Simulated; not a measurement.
**C2H4BClO: single points with varied inputs**

Aim: run C2H4BClO under a spread of inputs, and see what each costs and gives.

Program: an electronic-structure code, Gaussian basis. Level of theory: the settings change from run to run. These are calculated values, not measurements.

### 1 The molecule

The geometry comes from an earlier relaxation with PBE0-D4 in a triple-zeta def2 set; it is a stationary point, not always the lowest conformer.

SMILES `O=CCBCl`, 9 atoms, charge 0, spin multiplicity 1.

Atoms are counted from 1 here; the program's logs count them from 0.

Bond lengths: O1–C2 1.199 Å, C2–C3 1.498 Å, C2–H6 1.112 Å, C3–B4 1.560 Å, C3–H7 1.104 Å, C3–H8 1.091 Å, B4–Cl5 1.740 Å, B4–H9 1.193 Å. Angles: O1–C2–C3 124.3°, O1–C2–H6 120.7°, C3–C2–H6 115.0°, C2–C3–B4 112.8°, C2–C3–H7 106.9°, C2–C3–H8 111.2°, B4–C3–H7 102.7°, B4–C3–H8 114.1°, H7–C3–H8 108.5°, C3–B4–Cl5 120.7°, C3–B4–H9 122.4°, Cl5–B4–H9 116.9°.

Geometry (Å):

```mol
C2H4BClO
  3D, bonds by distance, orders not assigned

  9  8  0  0  0  0  0  0  0  0999 V2000
   -2.2959    0.1120    0.3564 O   0  0
   -1.2516   -0.4602    0.2187 C   0  0
    0.0856    0.1391    0.5298 C   0  0
    1.0122    0.2302   -0.7220 B   0  0
    2.1682    1.5213   -0.8784 Cl  0  0
   -1.2202   -1.4980   -0.1783 H   0  0
    0.6181   -0.5829    1.1740 H   0  0
   -0.0205    1.0774    1.0754 H   0  0
    0.9926   -0.5854   -1.5924 H   0  0
  1  2  8  0
  2  3  8  0
  3  4  8  0
  4  5  8  0
  2  6  8  0
  3  7  8  0
  3  8  8  0
  4  9  8  0
M  END
```

### 2 wB97X/ANO-RCC-VTZP

Options: multiplicity 3, finite nuclei.

The input, in.yaml:

```yaml
crystal:
  periodic: [false, false, false]
  atoms:
    - {symbol: O, position_ang: [-2.295929, 0.112016, 0.356354]}
    - {symbol: C, position_ang: [-1.251602, -0.460197, 0.218725]}
    - {symbol: C, position_ang: [0.085622, 0.139131, 0.529831]}
    - {symbol: B, position_ang: [1.012246, 0.230213, -0.722008]}
    - {symbol: Cl, position_ang: [2.168182, 1.521325, -0.878435]}
    - {symbol: H, position_ang: [-1.220175, -1.497976, -0.178323]}
    - {symbol: H, position_ang: [0.618068, -0.582862, 1.174019]}
    - {symbol: H, position_ang: [-0.020492, 1.077405, 1.075354]}
    - {symbol: H, position_ang: [0.992581, -0.585355, -1.592418]}
basis:
  gaussian: {orbitals: ANO-RCC-VTZP, nuclear_model: gaussian}
magnetization: {spin_polarized: true, initial_magnetization: 2}
hamiltonian: {xc: {name: wB97X}}
```

Launch:

```bash
> dft run in.yaml --threads 2 --pin off --events-out ev --progress --plain --max-ram 4352MiB
```

Standard output:

```text
Functional definition: wB97X
  name "wB97X"
  cite "Chai & Head-Gordon, J. Chem. Phys. 128, 084106 (2008) doi:10.1063/1.2834918"
  cite "Becke, J. Chem. Phys. 107, 8554 (1997) doi:10.1063/1.475007"
  parameter omega = 0.3/bohr
  parameter cx = 0.157706
  parameter cx1 = 0.726479
  parameter cx2 = 1.04760
  parameter cx3 = -5.70635
  parameter cx4 = 13.2794
  parameter css1 = -4.33879
  parameter css2 = 18.2308
  parameter css3 = -31.7430
  parameter css4 = 17.2901
  parameter cos1 = 2.37031
  parameter cos2 = -11.3995
  parameter cos3 = 6.58405
  parameter cos4 = -3.78132
  # The coefficients of nought are those of the uniform gas.
  exchange = spin_sum(e_x_unif_sr(omega)*poly(b97_u_x, 1 - cx, cx1, cx2, cx3, cx4)) + cx*exact_x_sr(omega)
      + exact_x_lr(omega)
  correlation = spin_sum(e_c_pw_same_spin*poly(b97_u_same, 1, css1, css2, css3, css4))
      + integral(e_c_pw_opposite_spin*poly(b97_u_opposite, 1, cos1, cos2, cos3, cos4))
1470 factors; their error is unknown
364 factors; integrals over basis functions are off by at most 1.2e-5 eV
mean field evaluation 1: about -17414.4381 eV, gradient 4.0e1 eV
mean field evaluation 2: about -17394.5037 eV, gradient 7.7e1 eV
mean field evaluation 4: about -17423.7065 eV, gradient 8.4e0 eV
mean field evaluation 8: about -17424.4667 eV, gradient 5.5e-1 eV
mean field evaluation 16: about -17424.5000 eV, gradient 1.4e-2 eV
mean field -17424.49996955 eV, -640.3385631306 hartree, gradient 5.9e-5 eV, S^2 2.008415; 0 other end points of the search recorded, 0 dependent functions left out
reference -17424.49991999 eV, -640.3385613094 hartree; 24, 22 occupied and 186, 188 virtual orbitals, 1470 factors
Total energy: -17424.49991999 eV, -640.3385613094 hartree
Relativity: scalar
```

It took 34 s on 2 threads of Arm Neoverse V2, shared host; peak memory 1.1 GiB.

⟨S²⟩ 2.008.

### 3 wB97/def2-mTZVP

This run has charge +1, multiplicity 2, high accuracy.

in.yaml: that of step 2 with these lines changed.

```diff
@@ -13,4 +13,7 @@
 basis:
-  gaussian: {orbitals: ANO-RCC-VTZP, nuclear_model: gaussian}
-magnetization: {spin_polarized: true, initial_magnetization: 2}
-hamiltonian: {xc: {name: wB97X}}
+  gaussian: {orbitals: def2-mTZVP}
+total_charge: 1
+magnetization: {spin_polarized: true, initial_magnetization: 1}
+hamiltonian: {xc: {name: wB97}}
+accuracy: high
+output: {forces: true}
```

The command is unchanged.

Standard output, cut to the lines that bear on the results:

```text
Functional definition: wB97
  name "wB97"
  cite "Chai & Head-Gordon, J. Chem. Phys. 128, 084106 (2008) doi:10.1063/1.2834918"
  cite "Becke, J. Chem. Phys. 107, 8554 (1997) doi:10.1063/1.475007"
[...]
  # The coefficients of nought are those of the uniform gas.
[...]
      + integral(e_c_pw_opposite_spin*poly(b97_u_opposite, 1, cos1, cos2, cos3, cos4))
2354 factors; integrals over basis functions are off by at most 6.4e-9 eV
623 factors; integrals over basis functions are off by at most 2.0e-9 eV
[...]
mean field -17376.44614931 eV, -638.5726178091 hartree, gradient 2.1e-8 eV, S^2 0.759018; 0 other end points of the search recorded, 0 dependent functions left out
[...]
reference -17376.44614835 eV, -638.5726177735 hartree; 23, 22 occupied and 92, 93 virtual orbitals, 2354 factors
Total energy: -17376.44614835 eV, -638.5726177735 hartree
Atom 0 at    -2.295929     0.112016     0.356354 Å, force    -0.309868    -0.001528    -0.020909 eV/Å
Atom 1 at    -1.251602    -0.460197     0.218725 Å, force     1.028494    -0.210915    -0.062022 eV/Å
Atom 2 at     0.085622     0.139131     0.529831 Å, force    -0.421626     0.481227     1.189959 eV/Å
Atom 3 at     1.012246     0.230213    -0.722008 Å, force     1.151864     0.379865    -1.629426 eV/Å
Atom 4 at     2.168182     1.521325    -0.878435 Å, force    -0.589388    -0.523916     0.356074 eV/Å
Atom 5 at    -1.220175    -1.497976    -0.178323 Å, force    -0.428613    -0.032267    -0.052713 eV/Å
Atom 6 at     0.618068    -0.582862     1.174019 Å, force    -0.168451    -0.077831     0.009682 eV/Å
Atom 7 at    -0.020492     1.077405     1.075354 Å, force    -0.100509     0.005378     0.022349 eV/Å
Atom 8 at     0.992581    -0.585355    -1.592418 Å, force    -0.161904    -0.020012     0.187005 eV/Å
Dipole moment:    -0.940466    -0.912605     0.452294 e Å
```

It took 36 s on 2 threads of Arm Neoverse V2, shared host; peak memory 0.91 GiB.

Largest force 2.031 eV/Å, ⟨S²⟩ 0.759.

### 4 rPW86-PBE/cc-pVTZ-DK

This run has charge -1, multiplicity 2, restricted open-shell orbitals, D3(BJ) with three-body dispersion.

in.yaml: that of step 3 with these lines changed.

```diff
@@ -13,7 +13,6 @@
 basis:
-  gaussian: {orbitals: def2-mTZVP}
-total_charge: 1
-magnetization: {spin_polarized: true, initial_magnetization: 1}
-hamiltonian: {xc: {name: wB97}}
-accuracy: high
+  gaussian: {orbitals: cc-pVTZ-DK}
+total_charge: -1
+magnetization: {spin_polarized: false, initial_magnetization: 1}
+hamiltonian: {xc: {name: rPW86-PBE}, dispersion: d3bjatm}
 output: {forces: true}
```

The command is unchanged.

Standard output, cut to the lines that bear on the results:

```text
Functional definition: rPW86-PBE
  name "rPW86-PBE"
  cite "Murray, Lee & Langreth, J. Chem. Theory Comput. 5, 2754 (2009) doi:10.1021/ct900365q"
  cite "Perdew, Burke & Ernzerhof, Phys. Rev. Lett. 77, 3865 (1996) doi:10.1103/PhysRevLett.77.3865"
  parent pbe
[...]
1228 factors; their error is unknown
[...]
mean field -17450.20460111 eV, -641.2831909174 hartree, gradient 1.7e-5 eV, S^2 0.750000; 2 other end points of the search recorded, 0 dependent functions left out
[...]
reference -17450.20470693 eV, -641.2831948061 hartree; 24, 23 occupied and 186, 187 virtual orbitals, 1228 factors
Total energy: -17450.38853233 eV, -641.2899502650 hartree
Relativity: scalar
Atom 0 at    -2.295929     0.112016     0.356354 Å, force    -3.022625     1.234051     0.346413 eV/Å
Atom 1 at    -1.251602    -0.460197     0.218725 Å, force     2.480292    -0.301183    -0.514902 eV/Å
Atom 2 at     0.085622     0.139131     0.529831 Å, force     0.349719    -1.001756     0.891390 eV/Å
Atom 3 at     1.012246     0.230213    -0.722008 Å, force    -1.276664    -1.303419    -1.098127 eV/Å
Atom 4 at     2.168182     1.521325    -0.878435 Å, force     1.443390     1.807839    -0.214708 eV/Å
Atom 5 at    -1.220175    -1.497976    -0.178323 Å, force     0.101159    -0.297980    -0.186497 eV/Å
Atom 6 at     0.618068    -0.582862     1.174019 Å, force    -0.025807    -0.057357     0.821505 eV/Å
Atom 7 at    -0.020492     1.077405     1.075354 Å, force    -0.130107     0.157973     0.050401 eV/Å
Atom 8 at     0.992581    -0.585355    -1.592418 Å, force     0.080643    -0.238169    -0.095476 eV/Å
Dipole moment:     0.191182    -0.001201     0.285151 e Å
```

Wall time 16 s (2 threads of Arm Neoverse V2, shared host).

Largest force 3.283 eV/Å.

### 5 PBEsol/pcseg-2

in.yaml: that of step 4 with these lines changed.

```diff
@@ -13,6 +13,3 @@
 basis:
-  gaussian: {orbitals: cc-pVTZ-DK}
-total_charge: -1
-magnetization: {spin_polarized: false, initial_magnetization: 1}
-hamiltonian: {xc: {name: rPW86-PBE}, dispersion: d3bjatm}
-output: {forces: true}
+  gaussian: {orbitals: pcseg-2}
+hamiltonian: {xc: {name: PBEsol}}
```

The command is unchanged.

Standard output:

```text
Functional definition: PBEsol
  name "PBEsol"
  cite "Perdew et al., Phys. Rev. Lett. 100, 136406 (2008) doi:10.1103/PhysRevLett.100.136406"
  cite "Perdew, Burke & Ernzerhof, Phys. Rev. Lett. 77, 3865 (1996) doi:10.1103/PhysRevLett.77.3865"
  parent pbesol
  exchange = pbesol_x
  correlation = pbesol_c
1130 factors; their error is unknown
mean field evaluation 1: about -17327.6600 eV, gradient 7.0e1 eV
mean field evaluation 2: about -17299.5463 eV, gradient 1.2e2 eV
mean field evaluation 4: about -17338.2858 eV, gradient 1.9e1 eV
mean field evaluation 8: about -17338.9812 eV, gradient 1.5e-1 eV
mean field evaluation 16: about -17338.9198 eV, gradient 3.2e-4 eV
mean field -17338.91984782 eV, -637.1935516653 hartree, gradient 3.0e-5 eV, S^2 0.000000; 0 other end points of the search recorded, 0 dependent functions left out
reference -17338.91989379 eV, -637.1935533547 hartree; 23, 23 occupied and 187, 187 virtual orbitals, 1130 factors
Total energy: -17338.91989379 eV, -637.1935533547 hartree
```

It took 2.1 s on 2 threads of Arm Neoverse V2, shared host.

### 6 PBE0/6-31G

Options: unrestricted orbitals, coordinates scaled by 1.12, a grid of angular degree 47, D4 dispersion.

The input, in.yaml:

```yaml
crystal:
  periodic: [false, false, false]
  atoms:
    - {symbol: O, position_ang: [-2.571441, 0.125458, 0.399116]}
    - {symbol: C, position_ang: [-1.401795, -0.515420, 0.244972]}
    - {symbol: C, position_ang: [0.095897, 0.155827, 0.593411]}
    - {symbol: B, position_ang: [1.133716, 0.257838, -0.808649]}
    - {symbol: Cl, position_ang: [2.428364, 1.703884, -0.983847]}
    - {symbol: H, position_ang: [-1.366596, -1.677733, -0.199721]}
    - {symbol: H, position_ang: [0.692236, -0.652806, 1.314901]}
    - {symbol: H, position_ang: [-0.022952, 1.206694, 1.204396]}
    - {symbol: H, position_ang: [1.111690, -0.655597, -1.783509]}
basis:
  gaussian: {orbitals: 6-31G, final_grid: {core_spheres: 20, valence_spheres: 16, degree: 47}}
magnetization: {spin_polarized: true, initial_magnetization: 0}
hamiltonian: {xc: {name: PBE0}, dispersion: d4}
output: {forces: true}
```

The command is unchanged.

Standard output, cut to the lines that bear on the results:

```text
Functional definition: PBE0
  name "PBE0"
  cite "Adamo & Barone, J. Chem. Phys. 110, 6158 (1999) doi:10.1063/1.478522"
  cite "Perdew, Burke & Ernzerhof, Phys. Rev. Lett. 77, 3865 (1996) doi:10.1103/PhysRevLett.77.3865"
  parent pbe
[...]
723 factors; integrals over basis functions are off by at most 2.7e-4 eV
[...]
mean field -17371.03287401 eV, -638.3736836108 hartree, gradient 3.9e-5 eV, S^2 0.000000; 0 other end points of the search recorded, 0 dependent functions left out
[...]
reference -17371.03289424 eV, -638.3736843544 hartree; 23, 23 occupied and 34, 34 virtual orbitals, 723 factors
Total energy: -17371.16720463 eV, -638.3786201701 hartree
Atom 0 at    -2.571441     0.125458     0.399116 Å, force     6.079446    -3.205604    -0.728414 eV/Å
Atom 1 at    -1.401795    -0.515420     0.244972 Å, force    -2.659322     1.561736     0.206339 eV/Å
Atom 2 at     0.095897     0.155827     0.593411 Å, force     0.175257    -0.257920     0.165284 eV/Å
Atom 3 at     1.133716     0.257838    -0.808649 Å, force    -0.671236    -0.330971     0.379384 eV/Å
Atom 4 at     2.428364     1.703884    -0.983847 Å, force    -1.647300    -1.812753     0.287535 eV/Å
Atom 5 at    -1.366596    -1.677733    -0.199721 Å, force    -0.112195     3.029448     1.167866 eV/Å
Atom 6 at     0.692236    -0.652806     1.314901 Å, force    -1.530526     1.913476    -1.664082 eV/Å
Atom 7 at    -0.022952     1.206694     1.204396 Å, force     0.218844    -2.729642    -1.645211 eV/Å
Atom 8 at     1.111690    -0.655597    -1.783509 Å, force     0.147033     1.832229     1.831298 eV/Å
Dipole moment:     0.332676    -0.498235     0.078312 e Å
```

It took 2.4 s on 2 threads of Arm Neoverse V2, shared host.

Largest force 6.911 eV/Å, dipole 2.90 D, ⟨S²⟩ 0.000.

(Part 1 of 2 ends here.)
